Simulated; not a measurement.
# NaGe+ (triplet): correlated methods under varied settings at distance Ge1–Na2 = 2.882 Å, part 2 of 2

Gaussian basis; the settings change from run to run. Earlier steps stand in the parts before.

**8. CCSD on ROHF/def2-SVPD**

File in.yaml:

```yaml
crystal:
  periodic: [false, false, false]
  atoms:
    - {symbol: Ge, position_ang: [0.000000, 0.000000, 0.000000]}
    - {symbol: Na, position_ang: [0.000000, 0.000000, 2.882000]}
basis:
  gaussian: {orbitals: def2-SVPD}
total_charge: 1
magnetization: {spin_polarized: false, initial_magnetization: 2}
correlation: {method: ccsd, electrons: outside_noble_gas}
scf: {lower_state_search: light}
output: {forces: true}
```

Run with:

```bash
$ dft run in.yaml --threads 1 --pin off --events-out ev --progress --plain --max-ram 2393MiB
```

The log of the run:

```text
Functional definition: HF
  name "HF"
  cite "Fock, Z. Phys. 61, 126 (1930) doi:10.1007/BF01340294"
  parent pbe
  exchange = exact_x
  correlation = 0
525 factors; integrals over basis functions are off by at most 5.3e-4 eV
mean field evaluation 1: about -60863.0291 eV, gradient 8.7e0 eV
mean field evaluation 2: about -60863.0364 eV, gradient 8.7e0 eV
mean field evaluation 4: about -60863.1965 eV, gradient 4.7e-1 eV
mean field evaluation 8: about -60863.1982 eV, gradient 8.5e-4 eV
mean field evaluation 16: about -60862.6120 eV, gradient 5.1e0 eV
mean field evaluation 32: about -60862.5331 eV, gradient 6.9e-7 eV
mean field evaluation 64: about -60863.1979 eV, gradient 2.0e-1 eV
mean field evaluation 96: about -60863.1982 eV, gradient 1.0e-2 eV
mean field evaluation 128: about -60862.5053 eV, gradient 5.6e0 eV
mean field evaluation 160: about -60863.1980 eV, gradient 7.6e-2 eV
mean field -60863.19823108 eV, -2236.6812804347 hartree, gradient 3.7e-6 eV, S^2 2.000000; 9 other end points of the search recorded, 0 dependent functions left out
mean field evaluation 192: about -60862.6432 eV, gradient 8.5e-5 eV
determinant -60863.19823108 eV, -2236.6812804347 hartree, with singles and doubles -60864.87756338 eV, -2236.7429947585 hartree
determinant -60862.53305902 eV, -2236.6568358125 hartree, with singles and doubles -60864.26729165 eV, -2236.7205676858 hartree
19 core orbitals not correlated: weight in the atoms' cores, before any rotation towards them, 1.000 or more for the frozen orbitals, at most 0.000 for the correlated occupied ones
reference -60863.19823108 eV, -2236.6812804347 hartree; 3, 1 occupied and 34, 36 virtual orbitals, 525 factors
second order -1.17576595 eV of doubles, -0.05437565 eV of singles
cycle   1  -1.66435031 eV  change   -3.4e-2 eV  update   9.7e-3
cycle   2  -1.66471925 eV  change   -3.7e-4 eV  update   2.9e-3
cycle   3  -1.66561327 eV  change   -8.9e-4 eV  update   9.6e-4
cycle   4  -1.66589992 eV  change   -2.9e-4 eV  update   3.0e-4
cycle   5  -1.66594574 eV  change   -4.6e-5 eV  update   1.1e-4
cycle   6  -1.66595826 eV  change   -1.3e-5 eV  update   3.5e-5
cycle   7  -1.66596630 eV  change   -8.0e-6 eV  update   1.3e-5
cycle   8  -1.66596714 eV  change   -8.4e-7 eV  update   4.3e-6
cycle   9  -1.66596632 eV  change    8.3e-7 eV  update   1.5e-6
cycle  10  -1.66596604 eV  change    2.8e-7 eV  update   4.6e-7
cycle  11  -1.66596610 eV  change   -5.9e-8 eV  update   1.5e-7
the calculation of the forces begins
mean field evaluation 224: about -60863.1982 eV, gradient 4.1e-6 eV
Total energy: -60864.86419718 eV, -2236.7425035596 hartree
Atom 0 at     0.000000     0.000000     0.000000 Å, force    -0.000000    -0.000000    -0.656481 eV/Å
Atom 1 at     0.000000     0.000000     2.882000 Å, force     0.000000     0.000000     0.656481 eV/Å
Dipole moment:    -0.000000     0.000000     1.612692 e Å
```

Wall time 4.7 s (1 thread of Arm Neoverse V1, shared host).

From the report: correlation -1.6660 eV; T1 0.021; largest double amplitude 0.08.

**9. BCCD/def2-SVP**

File in.yaml:

```yaml
crystal:
  periodic: [false, false, false]
  atoms:
    - {symbol: Ge, position_ang: [0.000000, 0.000000, 0.000000]}
    - {symbol: Na, position_ang: [0.000000, 0.000000, 2.882000]}
basis:
  gaussian: {orbitals: def2-SVP}
total_charge: 1
magnetization: {spin_polarized: true, initial_magnetization: 2}
hamiltonian: {xc: {name: B3LYP}}
correlation: {method: bccd, electrons: valence, diis_vectors: 2}
```

The command is unchanged.

The log of the run:

```text
Functional definition: B3LYP
  name "B3LYP"
  cite "Stephens, Devlin, Chabalowski & Frisch, J. Phys. Chem. 98, 11623 (1994) doi:10.1021/j100096a001"
  cite "Becke, Phys. Rev. A 38, 3098 (1988) doi:10.1103/PhysRevA.38.3098"
  cite "Lee, Yang & Parr, Phys. Rev. B 37, 785 (1988) doi:10.1103/PhysRevB.37.785"
  cite "Vosko, Wilk & Nusair, Can. J. Phys. 58, 1200 (1980) doi:10.1139/p80-159"
  parameter a0 = 0.2
  parameter ax = 0.72
  parameter ac = 0.81
  exchange = (1 - a0 - ax)*slater_x + ax*b88_x + a0*exact_x
  correlation = (1 - ac)*vwn_rpa_c + ac*lyp_c
448 factors; integrals over basis functions are off by at most 4.7e-4 eV
mean field evaluation 1: about -60919.0031 eV, gradient 7.4e0 eV
mean field evaluation 2: about -60919.0043 eV, gradient 7.4e0 eV
mean field evaluation 4: about -60919.6412 eV, gradient 1.2e0 eV
mean field evaluation 8: about -60919.6463 eV, gradient 3.2e-3 eV
mean field evaluation 16: about -60919.5679 eV, gradient 2.7e0 eV
mean field evaluation 32: about -60919.6433 eV, gradient 4.5e-1 eV
mean field -60919.64630318 eV, -2238.7557088224 hartree, gradient 5.3e-6 eV, S^2 2.001835; 4 other end points of the search recorded, 0 dependent functions left out
10 core orbitals not correlated: weight in the atoms' cores, before any rotation towards them, 1.000 or more for the frozen orbitals, at most 0.000 for the correlated occupied ones
reference -60862.93725729 eV, -2236.6716898248 hartree; 12, 10 occupied and 25, 27 virtual orbitals, 448 factors
second order -4.92385823 eV of doubles, -0.26288416 eV of singles
cycle   1  -4.84247894 eV  change    3.3e-1 eV  update   7.1e-2
cycle   2  -5.07742537 eV  change   -2.3e-1 eV  update   2.6e-2
cycle   3  -5.10988314 eV  change   -3.2e-2 eV  update   1.0e-2
cycle   4  -5.10960872 eV  change    2.7e-4 eV  update   2.7e-3
cycle   5  -5.10844689 eV  change    1.2e-3 eV  update   9.6e-4
cycle   6  -5.10826172 eV  change    1.9e-4 eV  update   2.5e-4
cycle   7  -5.10799765 eV  change    2.6e-4 eV  update   8.9e-5
cycle   8  -5.10807098 eV  change   -7.3e-5 eV  update   3.8e-5
cycle   9  -5.10804619 eV  change    2.5e-5 eV  update   1.4e-5
Total energy: -60868.04530348 eV, -2236.8594070600 hartree
```

It took 4.1 s on 1 thread of Arm Neoverse V1, shared host.

From the report: ⟨S²⟩ of the determinant 2.002 (pure triplet: 2.00); correlation -5.1080 eV; largest double amplitude 0.09.

**10. CCSDT/cc-pVTZ-DK**

File in.yaml:

```yaml
crystal:
  periodic: [false, false, false]
  atoms:
    - {symbol: Ge, position_ang: [0.000000, 0.000000, 0.000000]}
    - {symbol: Na, position_ang: [0.000000, 0.000000, 2.882000]}
basis:
  gaussian: {orbitals: cc-pVTZ-DK, point_charges: [{charge: 0.50, position_ang: [3.611, -0.504, 0.829]}]}
total_charge: 1
magnetization: {spin_polarized: true, initial_magnetization: 2}
hamiltonian: {xc: {name: B3LYP}}
correlation: {method: ccsdt, electrons: outside_noble_gas, diis_vectors: 2}
accuracy: high
scf: {lower_state_search: off}
```

Launched as before.

The log of the run:

```text
Functional definition: B3LYP
  name "B3LYP"
  cite "Stephens, Devlin, Chabalowski & Frisch, J. Phys. Chem. 98, 11623 (1994) doi:10.1021/j100096a001"
  cite "Becke, Phys. Rev. A 38, 3098 (1988) doi:10.1103/PhysRevA.38.3098"
  cite "Lee, Yang & Parr, Phys. Rev. B 37, 785 (1988) doi:10.1103/PhysRevB.37.785"
  cite "Vosko, Wilk & Nusair, Can. J. Phys. 58, 1200 (1980) doi:10.1139/p80-159"
  parameter a0 = 0.2
  parameter ax = 0.72
  parameter ac = 0.81
  exchange = (1 - a0 - ax)*slater_x + ax*b88_x + a0*exact_x
  correlation = (1 - ac)*vwn_rpa_c + ac*lyp_c
these checks for a lower state are left out or cut short: stability, starts, cluster_reference, orbital_swaps, neighbouring_geometries, increment
979 factors; integrals over basis functions are off by at most 4.6e-9 eV
mean field evaluation 1: about -61525.7732 eV, gradient 9.1e0 eV
mean field evaluation 2: about -61525.7781 eV, gradient 9.1e0 eV
mean field evaluation 4: about -61526.5491 eV, gradient 1.2e0 eV
mean field evaluation 8: about -61526.5536 eV, gradient 9.4e-3 eV
mean field evaluation 16: about -61526.5536 eV, gradient 2.0e-4 eV
mean field -61526.55355688 eV, -2261.0591390194 hartree, gradient 6.1e-8 eV, S^2 2.002057; 0 other end points of the search recorded, 0 dependent functions left out
19 core orbitals not correlated: weight in the atoms' cores, before any rotation towards them, 1.000 or more for the frozen orbitals, at most 0.000 for the correlated occupied ones
reference -61467.56314343 eV, -2258.8912813104 hartree; 3, 1 occupied and 55, 57 virtual orbitals, 979 factors
second order -1.38563922 eV of doubles, -0.09792424 eV of singles
cycle   1  -1.76062506 eV  change   -2.8e-1 eV  update   5.2e-2
cycle   2  -1.93473101 eV  change   -1.7e-1 eV  update   2.3e-2
cycle   3  -1.93400148 eV  change    7.3e-4 eV  update   4.1e-3
cycle   4  -1.93733241 eV  change   -3.3e-3 eV  update   1.7e-3
cycle   5  -1.93670614 eV  change    6.3e-4 eV  update   6.9e-4
cycle   6  -1.93625311 eV  change    4.5e-4 eV  update   2.4e-4
cycle   7  -1.93593872 eV  change    3.1e-4 eV  update   1.2e-4
cycle   8  -1.93584424 eV  change    9.4e-5 eV  update   5.3e-5
cycle   9  -1.93580655 eV  change    3.8e-5 eV  update   2.3e-5
cycle  10  -1.93578828 eV  change    1.8e-5 eV  update   1.3e-5
cycle  11  -1.93578778 eV  change    5.0e-7 eV  update   6.7e-6
cycle  12  -1.93578889 eV  change   -1.1e-6 eV  update   3.5e-6
cycle  13  -1.93578972 eV  change   -8.2e-7 eV  update   2.8e-6
cycle  14  -1.93579025 eV  change   -5.4e-7 eV  update   1.1e-6
cycle  15  -1.93579057 eV  change   -3.2e-7 eV  update   5.2e-7
cycle  16  -1.93579069 eV  change   -1.2e-7 eV  update   3.8e-7
cycle  17  -1.93579074 eV  change   -4.6e-8 eV  update   1.5e-7
cycle  18  -1.93579075 eV  change   -9.0e-9 eV  update   9.0e-8
cycle  19  -1.93579077 eV  change   -2.4e-8 eV  update   3.7e-8
cycle  20  -1.93579077 eV  change    4.0e-9 eV  update   1.7e-8
cycle  21  -1.93579075 eV  change    1.4e-8 eV  update   1.5e-8
cycle  22  -1.93579075 eV  change    3.5e-9 eV  update   6.6e-9
cycle  23  -1.93579075 eV  change    1.3e-9 eV  update   3.8e-9
cycle  24  -1.93579075 eV  change   2.1e-10 eV  update   2.6e-9
cycle  25  -1.93579075 eV  change  -4.1e-11 eV  update   1.4e-9
cycle  26  -1.93579075 eV  change  -5.6e-11 eV  update   1.1e-9
cycle  27  -1.93579075 eV  change  -6.6e-11 eV  update   1.0e-9
cycle  28  -1.93579075 eV  change  -5.0e-11 eV  update  9.4e-10
cycle  29  -1.93579075 eV  change  -4.5e-11 eV  update  9.2e-10
cycle  30  -1.93579075 eV  change   7.8e-12 eV  update  8.1e-10
cycle  31  -1.93579075 eV  change   2.9e-11 eV  update  6.0e-10
cycle  32  -1.93579075 eV  change   3.1e-11 eV  update  4.7e-10
Total energy: -61469.49893418 eV, -2258.9624203083 hartree
Relativity: scalar
Checks for a lower state left out: stability, starts, cluster_reference, orbital_swaps, neighbouring_geometries, increment
```

It took 75 s on 1 thread of Arm Neoverse V1, shared host; peak memory 0.56 GiB.

From the report: ⟨S²⟩ of the determinant 2.002 (pure triplet: 2.00); correlation -1.9358 eV; T1 0.030; largest double amplitude 0.08. The orbitals are Kohn-Sham ones, so correlation energy and T1 don't compare with those on Hartree-Fock orbitals.

**11. All runs side by side**

| level | correlated | functions | energy (eV) | time |
| --- | --- | --- | --- | --- |
| CISDT/6-31G | outside noble gas | 42 | -60863.3638 | 1.3 s |
| CCSD on ROHF/def2-TZVP | outside noble gas | 80 | -60873.7445 | 7.5 s |
| CISD/6-31G* | outside noble gas | 54 | -60865.5138 | 2.1 s |
| CISD/STO-3G | all | 27 | -60178.2031 | 2.4 s |
| BCCD on UHF/def2-SVPD | outside noble gas | 56 | -60864.8758 | 3.4 s |
| BCCD on UHF/6-31G | outside noble gas | 42 | -60863.3599 | 0.6 s |
| CCSD on ROHF/def2-SVPD | outside noble gas | 56 | -60864.8642 | 4.7 s |
| BCCD/def2-SVP (on B3LYP orbitals) | valence | 47 | -60868.0453 | 4.1 s |
| CCSDT/cc-pVTZ-DK (beside a point charge, on B3LYP orbitals) | outside noble gas | 77 | -61469.4989 | 75 s |

**12. What came out**

The summary covers parts 1 to 2.

```
quantity                                                              value
    runs                                                                  9
quickest                                           BCCD on UHF/6-31G, 0.6 s
 slowest  CCSDT/cc-pVTZ-DK (beside a point charge, on B3LYP orbitals), 75 s
```

In words: Total energies in different bases, with other cores or another treatment of relativity can't be set against each other. CCSDT/cc-pVTZ-DK (beside a point charge, on B3LYP orbitals) took 125 times as long as BCCD on UHF/6-31G; the jobs differ in more than the method.
